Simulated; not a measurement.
# GaB₂H (triplet): relaxing a cheap start

Where does this start of GaB₂H (triplet) end when it is relaxed?

Program: an electronic-structure code, Gaussian basis. Level of theory: UKS PBE0/def2-TZVP. These are calculated values, not measurements.

### Step 1. The starting structure

4 atoms, charge 0, spin multiplicity 3.

Atoms are counted from 1 here; the program's logs count them from 0.

Bond lengths: B1–Ga2 1.948 Å, Ga2–B3 1.948 Å, Ga2–H4 1.530 Å. Angles: B1–Ga2–B3 159.3°, B1–Ga2–H4 100.4°, B3–Ga2–H4 100.4°.

Coordinates:

```xyz
4

B    -1.91580   -0.28475    0.00000
Ga    0.00000    0.06524    0.00000
B     1.91580   -0.28475    0.00000
H     0.00000    1.59525    0.00000
```

The start was built by rule and, where that kept it together, relaxed with GFN2-xTB. Sticks and bond lists go by distance. No spin-orbit coupling is included. 

### Step 2. Relaxation

in.yaml reads:

```yaml
crystal:
  periodic: [false, false, false]
  atoms:
    - {symbol: B, position_ang: [-1.915800, -0.284755, 0.000000]}
    - {symbol: Ga, position_ang: [0.000000, 0.065245, 0.000000]}
    - {symbol: B, position_ang: [1.915800, -0.284755, 0.000000]}
    - {symbol: H, position_ang: [0.000000, 1.595245, 0.000000]}
basis:
  gaussian: {orbitals: def2-TZVP}
magnetization: {spin_polarized: true, initial_magnetization: 2}
hamiltonian: {xc: pbe0}
relax: {f_tol: 0.004, max_steps: 80}
```

Run with:

```bash
$ dft run in.yaml --threads 1 --pin off --events-out ev --progress --plain --max-ram 2176MiB
```

The log of the run:

```text
Functional definition: PBE0
  name "PBE0"
  cite "Adamo & Barone, J. Chem. Phys. 110, 6158 (1999) doi:10.1063/1.478522"
  cite "Perdew, Burke & Ernzerhof, Phys. Rev. Lett. 77, 3865 (1996) doi:10.1103/PhysRevLett.77.3865"
  parent pbe
  parameter a = 0.25
  parameter kappa = 0.804
  parameter beta = 0.06672455060314922
  exchange = (1 - a)*pbe_x(kappa = kappa, mu = beta*pi^2/3) + a*exact_x
  correlation = pbe_c(beta = beta)
795 factors; their error is unknown
mean field evaluation 1: about -53727.8827 eV, gradient 1.6e1 eV
mean field evaluation 2: about -53728.1052 eV, gradient 1.8e1 eV
mean field evaluation 4: about -53728.6179 eV, gradient 7.5e-1 eV
mean field evaluation 8: about -53728.6407 eV, gradient 1.1e-1 eV
mean field evaluation 16: about -53728.8283 eV, gradient 5.1e-4 eV
mean field evaluation 32: about -53728.8591 eV, gradient 1.7e-4 eV
mean field evaluation 64: about -53728.8615 eV, gradient 1.2e-1 eV
mean field -53728.90372809 eV, -1974.5007932483 hartree, gradient 6.4e-6 eV, S^2 2.481720; 11 other end points of the search recorded, 0 dependent functions left out
the calculation of the forces begins
reference -53728.90375827 eV, -1974.5007943575 hartree; 22, 20 occupied and 94, 96 virtual orbitals, 795 factors
WARN: the results are in doubt because the forces break the atoms' symmetry
relax step   1: F+E_penalty+E_count = -53728.90372809 eV  Δ(F+E_penalty+E_count) = +0.000e0 eV  max|allowed force component| = 1.928e0 eV/Å  Δτ_max = 0.0000 Å  (297 SCF iters, accepted)
these checks for a lower state are left out or cut short: starts, cluster_reference, orbital_swaps, neighbouring_geometries, increment
795 factors; their error is unknown
mean field evaluation 96: about -53729.1097 eV, gradient 8.4e-7 eV
mean field -53729.10971823 eV, -1974.5083632464 hartree, gradient 8.4e-7 eV, S^2 2.427354; 0 other end points of the search recorded, 0 dependent functions left out
the calculation of the forces begins
reference -53729.10974855 eV, -1974.5083643607 hartree; 22, 20 occupied and 94, 96 virtual orbitals, 795 factors
relax step   2: F+E_penalty+E_count = -53729.10971823 eV  Δ(F+E_penalty+E_count) = -2.060e-1 eV  max|allowed force component| = 9.329e-1 eV/Å  Δτ_max = 0.0894 Å  (118 SCF iters, accepted)
these checks for a lower state are left out or cut short: starts, cluster_reference, orbital_swaps, neighbouring_geometries, increment
795 factors; their error is unknown
mean field -53729.26688633 eV, -1974.5141390674 hartree, gradient 2.3e-7 eV, S^2 2.315007; 0 other end points of the search recorded, 0 dependent functions left out
the calculation of the forces begins
reference -53729.26691716 eV, -1974.5141402007 hartree; 22, 20 occupied and 94, 96 virtual orbitals, 795 factors
relax step   3: F+E_penalty+E_count = -53729.26688633 eV  Δ(F+E_penalty+E_count) = -1.572e-1 eV  max|allowed force component| = 4.457e-1 eV/Å  Δτ_max = 0.1950 Å  (147 SCF iters, accepted)
these checks for a lower state are left out or cut short: starts, cluster_reference, orbital_swaps, neighbouring_geometries, increment
795 factors; their error is unknown
mean field evaluation 128: about -53729.2997 eV, gradient 6.5e-4 eV
mean field -53729.29966576 eV, -1974.5153436895 hartree, gradient 3.5e-6 eV, S^2 2.323067; 0 other end points of the search recorded, 0 dependent functions left out
the calculation of the forces begins
reference -53729.29969681 eV, -1974.5153448302 hartree; 22, 20 occupied and 94, 96 virtual orbitals, 795 factors
relax step   4: F+E_penalty+E_count = -53729.29966576 eV  Δ(F+E_penalty+E_count) = -3.278e-2 eV  max|allowed force component| = 5.255e-1 eV/Å  Δτ_max = 0.1949 Å  (73 SCF iters, accepted)
these checks for a lower state are left out or cut short: starts, cluster_reference, orbital_swaps, neighbouring_geometries, increment
795 factors; their error is unknown
mean field -53729.35540937 eV, -1974.5173922292 hartree, gradient 5.6e-6 eV, S^2 2.356168; 0 other end points of the search recorded, 0 dependent functions left out
the calculation of the forces begins
reference -53729.35543989 eV, -1974.5173933510 hartree; 22, 20 occupied and 94, 96 virtual orbitals, 795 factors
relax step   5: F+E_penalty+E_count = -53729.35540937 eV  Δ(F+E_penalty+E_count) = -5.574e-2 eV  max|allowed force component| = 3.645e-1 eV/Å  Δτ_max = 0.1263 Å  (74 SCF iters, accepted)
these checks for a lower state are left out or cut short: starts, cluster_reference, orbital_swaps, neighbouring_geometries, increment
795 factors; their error is unknown
mean field -53729.37862531 eV, -1974.5182453994 hartree, gradient 1.2e-5 eV, S^2 2.383751; 0 other end points of the search recorded, 0 dependent functions left out
the calculation of the forces begins
reference -53729.37865547 eV, -1974.5182465076 hartree; 22, 20 occupied and 94, 96 virtual orbitals, 795 factors
relax step   6: F+E_penalty+E_count = -53729.37862531 eV  Δ(F+E_penalty+E_count) = -2.322e-2 eV  max|allowed force component| = 8.731e-2 eV/Å  Δτ_max = 0.1096 Å  (73 SCF iters, accepted)
these checks for a lower state are left out or cut short: starts, cluster_reference, orbital_swaps, neighbouring_geometries, increment
795 factors; their error is unknown
mean field evaluation 160: about -53729.2219 eV, gradient 1.5e-1 eV
mean field -53729.41143017 eV, -1974.5194509557 hartree, gradient 1.7e-5 eV, S^2 2.464394; 0 other end points of the search recorded, 0 dependent functions left out
the calculation of the forces begins
reference -53729.41145970 eV, -1974.5194520407 hartree; 22, 20 occupied and 94, 96 virtual orbitals, 795 factors
relax step   7: F+E_penalty+E_count = -53729.41143017 eV  Δ(F+E_penalty+E_count) = -3.280e-2 eV  max|allowed force component| = 2.998e-1 eV/Å  Δτ_max = 0.1993 Å  (75 SCF iters, accepted)
these checks for a lower state are left out or cut short: starts, cluster_reference, orbital_swaps, neighbouring_geometries, increment
795 factors; their error is unknown
mean field -53729.47323522 eV, -1974.5217222492 hartree, gradient 2.9e-6 eV, S^2 2.557687; 0 other end points of the search recorded, 0 dependent functions left out
the calculation of the forces begins
reference -53729.47326405 eV, -1974.5217233088 hartree; 22, 20 occupied and 94, 96 virtual orbitals, 795 factors
relax step   8: F+E_penalty+E_count = -53729.47323522 eV  Δ(F+E_penalty+E_count) = -6.181e-2 eV  max|allowed force component| = 3.662e-1 eV/Å  Δτ_max = 0.1974 Å  (77 SCF iters, accepted)
these checks for a lower state are left out or cut short: starts, cluster_reference, orbital_swaps, neighbouring_geometries, increment
795 factors; their error is unknown
mean field evaluation 192: about -53730.2486 eV, gradient 1.1e-5 eV
mean field -53730.24861189 eV, -1974.5502168165 hartree, gradient 1.3e-5 eV, S^2 2.351430; 0 other end points of the search recorded, 0 dependent functions left out
the calculation of the forces begins
reference -53730.24864060 eV, -1974.5502178713 hartree; 22, 20 occupied and 94, 96 virtual orbitals, 795 factors
relax step   9: F+E_penalty+E_count = -53730.24861189 eV  Δ(F+E_penalty+E_count) = -7.754e-1 eV  max|allowed force component| = 2.633e0 eV/Å  Δτ_max = 0.1949 Å  (78 SCF iters, accepted)
these checks for a lower state are left out or cut short: starts, cluster_reference, orbital_swaps, neighbouring_geometries, increment
795 factors; their error is unknown
mean field -53730.47375419 eV, -1974.5584906433 hartree, gradient 1.7e-6 eV, S^2 2.171467; 0 other end points of the search recorded, 0 dependent functions left out
the calculation of the forces begins
reference -53730.47378284 eV, -1974.5584916961 hartree; 22, 20 occupied and 94, 96 virtual orbitals, 795 factors
relax step  10: F+E_penalty+E_count = -53730.47375419 eV  Δ(F+E_penalty+E_count) = -2.251e-1 eV  max|allowed force component| = 3.056e0 eV/Å  Δτ_max = 0.0485 Å  (110 SCF iters, accepted)
these checks for a lower state are left out or cut short: starts, cluster_reference, orbital_swaps, neighbouring_geometries, increment
795 factors; their error is unknown
mean field -53731.84402533 eV, -1974.6088471788 hartree, gradient 1.6e-5 eV, S^2 2.046576; 0 other end points of the search recorded, 0 dependent functions left out
the calculation of the forces begins
reference -53731.84405342 eV, -1974.6088482111 hartree; 22, 20 occupied and 94, 96 virtual orbitals, 795 factors
relax step  11: F+E_penalty+E_count = -53731.84402533 eV  Δ(F+E_penalty+E_count) = -1.370e0 eV  max|allowed force component| = 3.441e0 eV/Å  Δτ_max = 0.1975 Å  (61 SCF iters, accepted)
these checks for a lower state are left out or cut short: starts, cluster_reference, orbital_swaps, neighbouring_geometries, increment
795 factors; their error is unknown
mean field evaluation 224: about -53732.2500 eV, gradient 9.3e-4 eV
mean field -53732.24998197 eV, -1974.6237658103 hartree, gradient 9.4e-6 eV, S^2 2.078375; 0 other end points of the search recorded, 0 dependent functions left out
the calculation of the forces begins
reference -53732.25000919 eV, -1974.6237668107 hartree; 22, 20 occupied and 94, 96 virtual orbitals, 795 factors
relax step  12: F+E_penalty+E_count = -53732.24998197 eV  Δ(F+E_penalty+E_count) = -4.060e-1 eV  max|allowed force component| = 3.701e0 eV/Å  Δτ_max = 0.1962 Å  (49 SCF iters, accepted)
these checks for a lower state are left out or cut short: starts, cluster_reference, orbital_swaps, neighbouring_geometries, increment
795 factors; their error is unknown
mean field -53732.44668340 eV, -1974.6309944546 hartree, gradient 4.0e-5 eV, S^2 2.069221; 0 other end points of the search recorded, 0 dependent functions left out
the calculation of the forces begins
reference -53732.44671089 eV, -1974.6309954646 hartree; 22, 20 occupied and 94, 96 virtual orbitals, 795 factors
relax step  13: F+E_penalty+E_count = -53732.44668340 eV  Δ(F+E_penalty+E_count) = -1.967e-1 eV  max|allowed force component| = 3.000e-1 eV/Å  Δτ_max = 0.0679 Å  (43 SCF iters, accepted)
these checks for a lower state are left out or cut short: starts, cluster_reference, orbital_swaps, neighbouring_geometries, increment
795 factors; their error is unknown
mean field -53732.44834314 eV, -1974.6310554490 hartree, gradient 3.0e-5 eV, S^2 2.074543; 0 other end points of the search recorded, 0 dependent functions left out
the calculation of the forces begins
reference -53732.44837064 eV, -1974.6310564594 hartree; 22, 20 occupied and 94, 96 virtual orbitals, 795 factors
relax step  14: F+E_penalty+E_count = -53732.44834314 eV  Δ(F+E_penalty+E_count) = -1.660e-3 eV  max|allowed force component| = 2.035e-1 eV/Å  Δτ_max = 0.0398 Å  (44 SCF iters, accepted)
these checks for a lower state are left out or cut short: starts, cluster_reference, orbital_swaps, neighbouring_geometries, increment
795 factors; their error is unknown
mean field -53732.44952027 eV, -1974.6310987074 hartree, gradient 1.2e-5 eV, S^2 2.073775; 0 other end points of the search recorded, 0 dependent functions left out
the calculation of the forces begins
reference -53732.44954770 eV, -1974.6310997155 hartree; 22, 20 occupied and 94, 96 virtual orbitals, 795 factors
relax step  15: F+E_penalty+E_count = -53732.44952027 eV  Δ(F+E_penalty+E_count) = -1.177e-3 eV  max|allowed force component| = 1.112e-1 eV/Å  Δτ_max = 0.0126 Å  (44 SCF iters, accepted)
these checks for a lower state are left out or cut short: starts, cluster_reference, orbital_swaps, neighbouring_geometries, increment
795 factors; their error is unknown
mean field -53732.44993311 eV, -1974.6311138790 hartree, gradient 1.8e-5 eV, S^2 2.073773; 0 other end points of the search recorded, 0 dependent functions left out
the calculation of the forces begins
reference -53732.44996056 eV, -1974.6311148880 hartree; 22, 20 occupied and 94, 96 virtual orbitals, 795 factors
relax step  16: F+E_penalty+E_count = -53732.44993311 eV  Δ(F+E_penalty+E_count) = -4.128e-4 eV  max|allowed force component| = 3.604e-3 eV/Å  Δτ_max = 0.0047 Å  (45 SCF iters, accepted)
795 factors; their error is unknown
mean field evaluation 256: about -53732.4499 eV, gradient 2.9e-5 eV
mean field -53732.44993311 eV, -1974.6311138790 hartree, gradient 2.9e-5 eV, S^2 2.073773; 5 other end points of the search recorded, 0 dependent functions left out
the calculation of the forces begins
reference -53732.44996056 eV, -1974.6311148880 hartree; 22, 20 occupied and 94, 96 virtual orbitals, 795 factors
Total energy: -53732.44996056 eV, -1974.6311148880 hartree
Atom 0 at    -0.818076    -1.068820    -0.004881 Å, force     0.000085    -0.000641     0.000009 eV/Å
Atom 1 at     0.012885     0.851347     0.002173 Å, force    -0.000372     0.003605    -0.000037 eV/Å
Atom 2 at     0.759313    -1.102581    -0.005227 Å, force     0.000055    -0.000481     0.000009 eV/Å
Atom 3 at     0.045878     2.411033     0.007934 Å, force     0.000232    -0.002482     0.000019 eV/Å
Dipole moment:     0.010542     0.485503     0.001820 e Å
```

It took 3.2 min on 1 thread of Arm Neoverse V2, shared host; peak memory 0.35 GiB.

The steps of the relaxation:

| step | energy from step 1 (eV) | largest force component (eV/Å) |
| --- | --- | --- |
| 1 | 0.0000 | 1.9283 |
| 2 | -0.2060 | 0.9329 |
| 3 | -0.3632 | 0.4457 |
| 4 | -0.3959 | 0.5255 |
| 5 | -0.4517 | 0.3645 |
| 6 | -0.4749 | 0.0873 |
| 7 | -0.5077 | 0.2998 |
| 8 | -0.5695 | 0.3662 |
| 9 | -1.3449 | 2.6325 |
| 10 | -1.5700 | 3.0559 |
| 11 | -2.9403 | 3.4414 |
| 12 | -3.3463 | 3.7007 |
| 13 | -3.5430 | 0.3000 |
| 14 | -3.5446 | 0.2035 |
| 15 | -3.5458 | 0.1112 |
| 16 | -3.5462 | 0.0036 |

Bond lengths before and after, largest changes first:

| bond | before (Å) | after (Å) | change (Å) |
| --- | --- | --- | --- |
| B1–B3 | 3.832 | 1.578 | -2.254 |
| B1–Ga2 | 1.948 | 2.092 | +0.145 |
| Ga2–B3 | 1.948 | 2.092 | +0.144 |
| Ga2–H4 | 1.530 | 1.560 | +0.030 |

Mulliken charges at the end point, from the report:

| atom | value (e) |
| --- | --- |
| B1 | -0.09 |
| Ga2 | 0.18 |
| B3 | -0.09 |
| H4 | -0.01 |

At the end: Bond lengths: B1–Ga2 2.092 Å, B1–B3 1.578 Å, Ga2–B3 2.092 Å, Ga2–H4 1.560 Å. Angles: Ga2–B1–B3 67.8°, B1–Ga2–B3 44.3°, B1–Ga2–H4 157.8°, B3–Ga2–H4 157.9°, B1–B3–Ga2 67.9°.

### Step 3. What came out

| quantity | value |
| --- | --- |
| steps | 16 |
| energy gained | 3.546 eV |
| shift from the start (rms) | 1.130 Å |
| total energy | -53732.4500 eV |
| dipole moment | 2.33 D |
| ⟨S²⟩ | 2.074 |

By distance, B1–B3 formed. B1–B3 went from 3.832 to 1.578 Å. No vibrations were run, so this is a stationary point, not a proven minimum, and this spin need not be the ground state's.
